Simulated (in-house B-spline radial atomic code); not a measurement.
# Rn¹⁷⁺: excited configurations

How much energy does it take to promote electrons of Rn¹⁷⁺ to other shells? Each configuration is solved by itself and compared with the reference.

The numbers are computed with in-house B-spline radial atomic code version 1 (Dirac-Hartree-Fock, average of configuration, Fermi nucleus, basis-set limit), except any that are marked as measured or tabulated.

## (1) What is computed

* element: radon (Z = 86)
* charge: +17
* electrons: 69
* configuration: [Xe] 4f14 5d1
* Hamiltonian: Dirac-Coulomb
* nucleus: Fermi, rms radius 5.691 fm

Outer shells as boxes (Hund's rule):

[Xe] 4f14 5d1
```
[Xe] core
4f [↑↓][↑↓][↑↓][↑↓][↑↓][↑↓][↑↓]
5d [↑ ][  ][  ][  ][  ]
```

The boxes draw the filling by Hund's rule, which heavy ions in jj coupling don't follow; these runs average over all states of the configuration.

Input settings:

```ini
Z = 86
electrons = 69.0
configuration = [Xe] 4f14 5d1
hamiltonian = dirac
method = hf
spin_polarised = False
nucleus = fermi
rms_radius = 5.6915
mass_number = 222
atomic_mass = 222.017576017
speed_of_light = 137.035999084
```

From the earlier run of the reference: total energy -23506.279852 hartree. Levels, eight at most:

| orbital | occupation | energy (eV) | <r> (bohr) |
| --- | --- | --- | --- |
| 4d5/2 | 6 | -900.95 | 0.3999 |
| 4f5/2 | 6 | -595.61 | 0.3960 |
| 4f7/2 | 8 | -588.25 | 0.4013 |
| 5s1/2 | 2 | -549.96 | 0.7396 |
| 5p1/2 | 2 | -489.73 | 0.7668 |
| 5p3/2 | 4 | -450.04 | 0.8264 |
| 5d3/2 | 0.4 | -367.36 | 0.8981 |
| 5d5/2 | 0.6 | -360.94 | 0.9164 |

## (2) Run with [Kr] 4d9 4f14 5s2 5p6 5d2

Changes to the settings of step 1:

```diff
@@ -2,3 +2,3 @@
 electrons = 69.0
-configuration = [Xe] 4f14 5d1
+configuration = [Kr] 4d9 4f14 5s2 5p6 5d2
 hamiltonian = dirac
```

Results of the run (chosen fields of its result record, rounded):

```text
status: converged
iterations: 9
energy [hartree]: {"total": -23486.4720036, "kinetic": 27830.6869429, "nuclear": -58899.7472801, "coulomb": 7979.75794698, "exact_exchange": -397.169613291}
breit [hartree]: {"gaunt": 32.80173, "retardation": -3.469964, "frequency_dependence": -0.7179977}
qed [hartree]: {"self_energy": 25.48003, "uehling": -5.758092, "wichmann_kroll": 0.2824375}
recoil [hartree]: 0.0341606
total_with_corrections [hartree]: -23437.8196931
orbitals [hartree, bohr; first row names the columns]:
  - ["name", "occ", "eps", "<r>"]
  - ["1s1/2", 2.0, -3655.42, 0.015043]
  - ["2s1/2", 2.0, -683.05417, 0.062489]
  - ["2p1/2", 2.0, -656.61094, 0.051088]
  - ["2p3/2", 4.0, -555.36107, 0.060469]
  - ["3s1/2", 2.0, -180.73204, 0.1622]
  - ["3p1/2", 2.0, -168.82391, 0.15311]
  - ["3p3/2", 4.0, -145.61719, 0.17]
  - ["3d3/2", 4.0, -126.50218, 0.14763]
  - ["3d5/2", 6.0, -121.68164, 0.15273]
  - ["4s1/2", 2.0, -54.714377, 0.35456]
  - ["4p1/2", 2.0, -49.38753, 0.35446]
  - ["4p3/2", 4.0, -43.415405, 0.38715]
  - ["4d3/2", 3.6, -34.88945, 0.38717]
  - ["4d5/2", 5.4, -33.759724, 0.39739]
  - ["4f5/2", 6.0, -22.509085, 0.39195]
  - ["4f7/2", 8.0, -22.234141, 0.39704]
  - ["5s1/2", 2.0, -20.514877, 0.73378]
  - ["5p1/2", 2.0, -18.293057, 0.75997]
  - ["5p3/2", 4.0, -16.798364, 0.81868]
  - ["5d3/2", 0.8, -13.688559, 0.8878]
  - ["5d5/2", 1.2, -13.443501, 0.90605]
sum_r [bohr^k]: {"-1": 684.9675, "1": 23.41072, "2": 13.24402}
energy_minus_base [hartree]: 19.8078485
energy_minus_base_with_corrections [hartree]: 19.7868655
```

Run time: 1.1 s. Hardware: 1 thread, shared host.

energy_minus_base is the energy less that of the reference run.

## (3) [Kr] 4d10 4f14 5s2 5p5 5d1 6p1

Changes to the settings of step 2:

```diff
@@ -2,3 +2,3 @@
 electrons = 69.0
-configuration = [Kr] 4d9 4f14 5s2 5p6 5d2
+configuration = [Kr] 4d10 4f14 5s2 5p5 5d1 6p1
 hamiltonian = dirac
```

Results of the run:

```text
status: converged
iterations: 9
energy [hartree]: {"total": -23498.5180794, "kinetic": 27841.2543989, "nuclear": -58940.4756263, "coulomb": 7999.94822465, "exact_exchange": -399.245076663}
breit [hartree]: {"gaunt": 32.81462, "retardation": -3.471539, "frequency_dependence": -0.7170896}
qed [hartree]: {"self_energy": 25.47589, "uehling": -5.757424, "wichmann_kroll": 0.2824025}
recoil [hartree]: 0.03413994
total_with_corrections [hartree]: -23449.8570786
orbitals [hartree, bohr; first row names the columns]:
  - ["name", "occ", "eps", "<r>"]
  - ["1s1/2", 2.0, -3654.9178, 0.015043]
  - ["2s1/2", 2.0, -682.53787, 0.062492]
  - ["2p1/2", 2.0, -656.09051, 0.05109]
  - ["2p3/2", 4.0, -554.84509, 0.060474]
  - ["3s1/2", 2.0, -180.31537, 0.16223]
  - ["3p1/2", 2.0, -168.39799, 0.15316]
  - ["3p3/2", 4.0, -145.20442, 0.17006]
  - ["3d3/2", 4.0, -126.08033, 0.14753]
  - ["3d5/2", 6.0, -121.26361, 0.15262]
  - ["4s1/2", 2.0, -54.503744, 0.35539]
  - ["4p1/2", 2.0, -49.200506, 0.35574]
  - ["4p3/2", 4.0, -43.265291, 0.38881]
  - ["4d3/2", 4.0, -34.665916, 0.38908]
  - ["4d5/2", 6.0, -33.544986, 0.3995]
  - ["4f5/2", 6.0, -22.324815, 0.39517]
  - ["4f7/2", 8.0, -22.05384, 0.40044]
  - ["5s1/2", 2.0, -20.462955, 0.7356]
  - ["5p1/2", 1.6667, -18.313851, 0.76161]
  - ["5p3/2", 3.3333, -16.837922, 0.82017]
  - ["5d3/2", 0.4, -13.744708, 0.89112]
  - ["5d5/2", 0.6, -13.501059, 0.90878]
  - ["6p1/2", 0.33333, -9.5811683, 1.3961]
  - ["6p3/2", 0.66667, -9.0666052, 1.4777]
sum_r [bohr^k]: {"-1": 685.4411, "1": 23.64803, "2": 14.23453}
energy_minus_base [hartree]: 7.76177265
energy_minus_base_with_corrections [hartree]: 7.74947995
```

Run time: 1.4 s. Hardware: 1 thread, shared host.

## (4) [Kr] 4d9 4f14 5s2 5p6 5d1 9f1

Changes to the settings of step 3:

```diff
@@ -2,3 +2,3 @@
 electrons = 69.0
-configuration = [Kr] 4d10 4f14 5s2 5p5 5d1 6p1
+configuration = [Kr] 4d9 4f14 5s2 5p6 5d1 9f1
 hamiltonian = dirac
```

Results of the run:

```text
status: converged
iterations: 9
energy [hartree]: {"total": -23475.3868674, "kinetic": 27819.830465, "nuclear": -58819.0504313, "coulomb": 7920.20837161, "exact_exchange": -396.375272682}
breit [hartree]: {"gaunt": 32.79527, "retardation": -3.468774, "frequency_dependence": -0.7181493}
qed [hartree]: {"self_energy": 25.48141, "uehling": -5.758376, "wichmann_kroll": 0.2824515}
recoil [hartree]: 0.03415691
total_with_corrections [hartree]: -23426.7388786
orbitals [hartree, bohr; first row names the columns]:
  - ["name", "occ", "eps", "<r>"]
  - ["1s1/2", 2.0, -3656.3666, 0.015043]
  - ["2s1/2", 2.0, -683.99774, 0.062488]
  - ["2p1/2", 2.0, -657.55666, 0.051087]
  - ["2p3/2", 4.0, -556.30442, 0.060468]
  - ["3s1/2", 2.0, -181.63945, 0.16218]
  - ["3p1/2", 2.0, -169.73402, 0.15309]
  - ["3p3/2", 4.0, -146.52265, 0.16998]
  - ["3d3/2", 4.0, -127.41286, 0.14761]
  - ["3d5/2", 6.0, -122.59085, 0.15271]
  - ["4s1/2", 2.0, -55.581753, 0.35444]
  - ["4p1/2", 2.0, -50.253505, 0.35432]
  - ["4p3/2", 4.0, -44.276235, 0.38693]
  - ["4d3/2", 3.6, -35.745242, 0.38691]
  - ["4d5/2", 5.4, -34.613681, 0.39709]
  - ["4f5/2", 6.0, -23.368258, 0.39108]
  - ["4f7/2", 8.0, -23.092477, 0.39614]
  - ["5s1/2", 2.0, -21.254734, 0.72991]
  - ["5p1/2", 2.0, -19.007277, 0.75509]
  - ["5p3/2", 4.0, -17.486369, 0.81266]
  - ["5d3/2", 0.4, -14.383539, 0.87802]
  - ["5d5/2", 0.6, -14.131927, 0.89562]
  - ["9f5/2", 0.42857, -2.4395615, 5.217]
  - ["9f7/2", 0.57143, -2.433928, 5.2297]
sum_r [bohr^k]: {"-1": 684.0292, "1": 27.66773, "2": 42.86391}
energy_minus_base [hartree]: 30.8929846
energy_minus_base_with_corrections [hartree]: 30.86768
```

It took 1.5 s on 1 thread, shared host.

## (5) Configuration [Kr] 4d9 4f14 5s2 5p6 5d1 7s1

Changes to the settings of step 4:

```diff
@@ -2,3 +2,3 @@
 electrons = 69.0
-configuration = [Kr] 4d9 4f14 5s2 5p6 5d1 9f1
+configuration = [Kr] 4d9 4f14 5s2 5p6 5d1 7s1
 hamiltonian = dirac
```

Results of the run:

```text
status: converged
iterations: 9
energy [hartree]: {"total": -23479.5275216, "kinetic": 27824.8902472, "nuclear": -58849.3169844, "coulomb": 7941.35008792, "exact_exchange": -396.45087225}
breit [hartree]: {"gaunt": 32.79913, "retardation": -3.469224, "frequency_dependence": -0.7180549}
qed [hartree]: {"self_energy": 25.48554, "uehling": -5.759306, "wichmann_kroll": 0.2824949}
recoil [hartree]: 0.03416431
total_with_corrections [hartree]: -23430.8727783
orbitals [hartree, bohr; first row names the columns]:
  - ["name", "occ", "eps", "<r>"]
  - ["1s1/2", 2.0, -3656.0325, 0.015043]
  - ["2s1/2", 2.0, -683.6761, 0.062488]
  - ["2p1/2", 2.0, -657.23124, 0.051087]
  - ["2p3/2", 4.0, -555.98065, 0.060468]
  - ["3s1/2", 2.0, -181.32724, 0.16218]
  - ["3p1/2", 2.0, -169.41891, 0.1531]
  - ["3p3/2", 4.0, -146.20826, 0.16998]
  - ["3d3/2", 4.0, -127.09679, 0.14762]
  - ["3d5/2", 6.0, -122.27506, 0.15271]
  - ["4s1/2", 2.0, -55.276458, 0.35443]
  - ["4p1/2", 2.0, -49.944971, 0.35435]
  - ["4p3/2", 4.0, -43.968689, 0.38697]
  - ["4d3/2", 3.6, -35.436963, 0.38696]
  - ["4d5/2", 5.4, -34.305746, 0.39715]
  - ["4f5/2", 6.0, -23.059823, 0.39121]
  - ["4f7/2", 8.0, -22.784182, 0.39627]
  - ["5s1/2", 2.0, -20.967412, 0.73005]
  - ["5p1/2", 2.0, -18.716544, 0.75566]
  - ["5p3/2", 4.0, -17.198842, 0.81347]
  - ["5d3/2", 0.4, -14.098416, 0.87934]
  - ["5d5/2", 0.6, -13.847898, 0.89702]
  - ["7s1/2", 1.0, -6.5775906, 2.0805]
sum_r [bohr^k]: {"-1": 684.3812, "1": 24.53268, "2": 17.03722}
energy_minus_base [hartree]: 26.7523305
energy_minus_base_with_corrections [hartree]: 26.7337803
```

It took 1.3 s on 1 thread, shared host.

## (6) Configuration [Xe] 4f14 9g1

Changes to the settings of step 5:

```diff
@@ -2,3 +2,3 @@
 electrons = 69.0
-configuration = [Kr] 4d9 4f14 5s2 5p6 5d1 7s1
+configuration = [Xe] 4f14 9g1
 hamiltonian = dirac
```

Results of the run:

```text
status: converged
iterations: 9
energy [hartree]: {"total": -23495.0342413, "kinetic": 27838.9374661, "nuclear": -58904.501159, "coulomb": 7970.89093778, "exact_exchange": -400.361486141}
breit [hartree]: {"gaunt": 32.82245, "retardation": -3.472472, "frequency_dependence": -0.7178083}
qed [hartree]: {"self_energy": 25.47786, "uehling": -5.757612, "wichmann_kroll": 0.2824141}
recoil [hartree]: 0.03413527
total_with_corrections [hartree]: -23446.3652693
orbitals [hartree, bohr; first row names the columns]:
  - ["name", "occ", "eps", "<r>"]
  - ["1s1/2", 2.0, -3655.3512, 0.015043]
  - ["2s1/2", 2.0, -683.00086, 0.062492]
  - ["2p1/2", 2.0, -656.55141, 0.05109]
  - ["2p3/2", 4.0, -555.30832, 0.060473]
  - ["3s1/2", 2.0, -180.77071, 0.16223]
  - ["3p1/2", 2.0, -168.8563, 0.15314]
  - ["3p3/2", 4.0, -145.66016, 0.17005]
  - ["3d3/2", 4.0, -126.53475, 0.14752]
  - ["3d5/2", 6.0, -121.71739, 0.15261]
  - ["4s1/2", 2.0, -54.945165, 0.35533]
  - ["4p1/2", 2.0, -49.643549, 0.35537]
  - ["4p3/2", 4.0, -43.70702, 0.38828]
  - ["4d3/2", 4.0, -35.097301, 0.38914]
  - ["4d5/2", 6.0, -33.975575, 0.39953]
  - ["5s1/2", 2.0, -20.961287, 0.73562]
  - ["5p1/2", 2.0, -18.722075, 0.76174]
  - ["5p3/2", 4.0, -17.237294, 0.82018]
  - ["4f5/2", 6.0, -22.759979, 0.39509]
  - ["4f7/2", 8.0, -22.488405, 0.40035]
  - ["9g7/2", 0.44444, -2.0955584, 5.8541]
  - ["9g9/2", 0.55556, -2.0952403, 5.8555]
sum_r [bohr^k]: {"-1": 685.0228, "1": 27.94773, "2": 50.56389}
energy_minus_base [hartree]: 11.2456108
energy_minus_base_with_corrections [hartree]: 11.2412893
```

Run time: 4.2 s. Hardware: 1 thread, shared host.

## (7) The excitation energies

| net move | configuration | energy above the reference (eV) | with Breit, QED, recoil (eV) | largest <r> (bohr) |
| --- | --- | --- | --- | --- |
| 5p → 6p | [Kr] 4d10 4f14 5s2 5p5 5d1 6p1 | 211.21 | 210.87 | 1.48 |
| 5d → 9g | [Xe] 4f14 9g1 | 306.01 | 305.89 | 5.86 |
| 4d → 5d | [Kr] 4d9 4f14 5s2 5p6 5d2 | 539.00 | 538.43 | 0.906 |
| 4d → 7s | [Kr] 4d9 4f14 5s2 5p6 5d1 7s1 | 727.97 | 727.46 | 2.08 |
| 4d → 9f | [Kr] 4d9 4f14 5s2 5p6 5d1 9f1 | 840.64 | 839.95 | 5.23 |

Quantum defects of the promoted electron, δ = n − ζ/√(−2ε) with ζ = 18 and ε its orbital energy in hartree:

| promotion | δ |
| --- | --- |
| 5p → 6p | 1.812 |
| 5d → 9g | 0.207 |
| 4d → 7s | 2.037 |
| 4d → 9f | 0.846 |

The lowest of them is 5p → 6p at 211.21 eV and the highest 4d → 9f at 840.64 eV. 3 of them lie more than 2 % above the ionisation threshold that Koopmans' theorem gives (360.94 eV), where such states can decay by emitting an electron. Two partly filled shells share a symmetry and can mix in the average, which may lower the energy, for: 5p → 6p; 4d → 5d; 4d → 7s; 4d → 9f. These are averages over configurations, without correlation, not spectroscopic levels.
